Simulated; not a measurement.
# C4H4F4: a spread of methods and bases, part 2 of 2

Gaussian basis; the settings change from run to run. The steps go on from the part before.

## (9) revPBE0/STO-3G

Options: charge +1, multiplicity 2.

The input, in.yaml:

```yaml
crystal:
  periodic: [false, false, false]
  atoms:
    - {symbol: F, position_ang: [-2.041908, -0.760282, 0.386365]}
    - {symbol: C, position_ang: [-0.856378, -0.170405, 0.578616]}
    - {symbol: F, position_ang: [-0.868434, 0.407314, 1.797607]}
    - {symbol: C, position_ang: [0.405615, -0.994564, 0.331518]}
    - {symbol: C, position_ang: [1.021880, 0.225476, -0.401256]}
    - {symbol: C, position_ang: [-0.376656, 0.830415, -0.506474]}
    - {symbol: F, position_ang: [-0.520597, 2.134424, -0.243345]}
    - {symbol: F, position_ang: [-0.964565, 0.574944, -1.693468]}
    - {symbol: H, position_ang: [0.196853, -1.826343, -0.340174]}
    - {symbol: H, position_ang: [0.908877, -1.347410, 1.229021]}
    - {symbol: H, position_ang: [1.654762, 0.829453, 0.247808]}
    - {symbol: H, position_ang: [1.517449, 0.041776, -1.352018]}
basis:
  gaussian: {orbitals: STO-3G}
total_charge: 1
magnetization: {spin_polarized: true, initial_magnetization: 1}
hamiltonian: {xc: {name: revPBE0}}
output: {forces: true}
```

Started as:

```bash
dft run in.yaml --threads 4 --pin off --events-out ev --progress --plain --max-ram 11315MiB
```

The log of the run:

```text
Functional definition: revPBE0
  name "revPBE0"
  cite "Zhang & Yang, Phys. Rev. Lett. 80, 890 (1998) doi:10.1103/PhysRevLett.80.890"
  cite "Adamo & Barone, J. Chem. Phys. 110, 6158 (1999) doi:10.1063/1.478522"
  cite "Perdew, Burke & Ernzerhof, Phys. Rev. Lett. 77, 3865 (1996) doi:10.1103/PhysRevLett.77.3865"
  parameter a = 0.25
  parameter kappa = 1.245
  parameter beta = 0.06672455060314922
  exchange = (1 - a)*pbe_x(kappa = kappa, mu = beta*pi^2/3) + a*exact_x
  correlation = pbe_c(beta = beta)
648 factors; integrals over basis functions are off by at most 3.6e-5 eV
mean field evaluation 1: about -14856.0837 eV, gradient 2.5e1 eV
mean field evaluation 2: about -14853.6740 eV, gradient 3.5e1 eV
mean field evaluation 4: about -14859.5936 eV, gradient 8.1e-1 eV
mean field evaluation 8: about -14859.6038 eV, gradient 9.8e-3 eV
mean field evaluation 16: about -14859.6038 eV, gradient 1.8e-5 eV
mean field -14859.60376714 eV, -546.0803662410 hartree, gradient 1.8e-5 eV, S^2 0.752437; 2 other end points of the search recorded, 0 dependent functions left out
the calculation of the forces begins
reference -14859.60378417 eV, -546.0803668670 hartree; 32, 31 occupied and 12, 13 virtual orbitals, 648 factors
Total energy: -14859.60378417 eV, -546.0803668670 hartree
Atom 0 at    -2.041908    -0.760282     0.386365 Å, force    -2.055076    -0.702256    -0.802036 eV/Å
Atom 1 at    -0.856378    -0.170405     0.578616 Å, force    -1.555723    -3.405004     3.706405 eV/Å
Atom 2 at    -0.868434     0.407314     1.797607 Å, force     0.015223     1.360193     1.765771 eV/Å
Atom 3 at     0.405615    -0.994564     0.331518 Å, force     1.504702    -0.733324    -0.602408 eV/Å
Atom 4 at     1.021880     0.225476    -0.401256 Å, force     1.485574    -0.872864     0.443060 eV/Å
Atom 5 at    -0.376656     0.830415    -0.506474 Å, force     1.672831     3.342007    -3.712898 eV/Å
Atom 6 at    -0.520597     2.134424    -0.243345 Å, force    -0.477274     2.062458     0.937084 eV/Å
Atom 7 at    -0.964565     0.574944    -1.693468 Å, force    -1.268922    -0.686654    -1.698699 eV/Å
Atom 8 at     0.196853    -1.826343    -0.340174 Å, force    -0.137198    -0.500082    -0.330815 eV/Å
Atom 9 at     0.908877    -1.347410     1.229021 Å, force     0.227056    -0.171291     0.560563 eV/Å
Atom 10 at     1.654762     0.829453     0.247808 Å, force     0.368020     0.375997     0.318481 eV/Å
Atom 11 at     1.517449     0.041776    -1.352018 Å, force     0.220789    -0.069180    -0.584510 eV/Å
Dipole moment:     0.274954    -0.147689    -0.014660 e Å
```

Run time: 1.6 s. Hardware: 4 threads of Arm Neoverse V2, shared host.

Largest force 5.268 eV/Å, ⟨S²⟩ 0.752.

## (10) r2SCAN0/cc-pVTZ-DK

This run has D3(BJ) dispersion.

Edit in.yaml of step 9 so:

```diff
@@ -16,6 +16,3 @@
 basis:
-  gaussian: {orbitals: STO-3G}
-total_charge: 1
-magnetization: {spin_polarized: true, initial_magnetization: 1}
-hamiltonian: {xc: {name: revPBE0}}
-output: {forces: true}
+  gaussian: {orbitals: cc-pVTZ-DK}
+hamiltonian: {xc: {name: r2SCAN0}, dispersion: d3bj}
```

The command is unchanged.

The log of the run:

```text
Warning: the engine holds no damping parameters fitted to this dispersion correction and functional, so the run takes those fitted to r2scan0 beside the three-body term, which d3bj leaves out (hamiltonian.dispersion, under Limitations)
Functional definition: r2SCAN0
  name "r2SCAN0"
  cite "Bursch, Neugebauer, Ehlert & Grimme, J. Chem. Phys. 156, 134105 (2022) doi:10.1063/5.0086040"
  cite "Furness, Kaplan, Ning, Perdew & Sun, J. Phys. Chem. Lett. 11, 8208 (2020) doi:10.1021/acs.jpclett.0c02405"
  cite "Furness, Kaplan, Ning, Perdew & Sun, J. Phys. Chem. Lett. 11, 9248 (2020) doi:10.1021/acs.jpclett.0c03077"
  parent r2scan
  parameter a = 0.25
  parameter k0 = 0.174
  parameter k1 = 0.065
  parameter a1 = 4.9479
  exchange = (1 - a)*r2scan_x(k0 = k0, k1 = k1, a1 = a1) + a*exact_x
  correlation = r2scan_c
1520 factors; their error is unknown
mean field evaluation 1: about -15083.0459 eV, gradient 5.4e1 eV
mean field evaluation 2: about -15083.0171 eV, gradient 5.3e1 eV
mean field evaluation 4: about -15088.2808 eV, gradient 2.1e0 eV
mean field evaluation 8: about -15088.2934 eV, gradient 3.6e-2 eV
mean field evaluation 16: about -15088.2678 eV, gradient 2.3e-5 eV
mean field -15088.26784446 eV, -554.4836160887 hartree, gradient 2.4e-5 eV, S^2 0.000000; 0 other end points of the search recorded, 0 dependent functions left out
reference -15088.26785085 eV, -554.4836163234 hartree; 32, 32 occupied and 264, 264 virtual orbitals, 1520 factors
Total energy: -15088.34190064 eV, -554.4863376031 hartree
Relativity: scalar
```

Run time: 8.5 s. Hardware: 4 threads of Arm Neoverse V2, shared host; peak memory 0.73 GiB.

## (11) All runs side by side

```tsv
level	charge	multiplicity	geometry	functions	energy (eV)	time
PBE0/cc-pVDZ	-1	2	relaxed	132	-15062.819	14 s
revPBE0/6-31G	1	2	relaxed	80	-15068.323	4 s
RPA/def2-TZVP	0	1	relaxed	272	-15065.345	8.5 s
SVWN5/def2-SVP	0	3	shaken	132	-14953.919	5.5 s
BHLYP/cc-pVTZ-DK	0	1	shaken	296	-15088.433	9 s
revPBE/def2-TZVPD	0	1	relaxed	344	-15081.597	47 s
wPBEh/aug-cc-pVTZ	0	1	relaxed	460	-15072.202	14 s
revPBE0/STO-3G	1	2	relaxed	44	-14859.604	1.6 s
r2SCAN0/cc-pVTZ-DK	0	1	relaxed	296	-15088.342	8.5 s
```

## (12) Outcome

The summary covers parts 1 to 2.

| quantity | value |
| --- | --- |
| runs | 9 |
| quickest | revPBE0/STO-3G, 1.6 s |
| slowest | revPBE/def2-TZVPD, 47 s |
| spread of total energies, same state and geometry | 23.0 eV |

In words: Run time spans a factor of 30, from revPBE0/STO-3G to revPBE/def2-TZVPD. The jobs differ in tasks and options as well as level. The totals spread over 23 eV; they can't be compared across methods or bases. At the PBE0-D4/def2-TZVP geometry and in the same state, the sound runs without point charges leave forces up to 1.20 eV/Å (revPBE/def2-TZVPD), against 8.3 eV/Å where the atoms were moved.
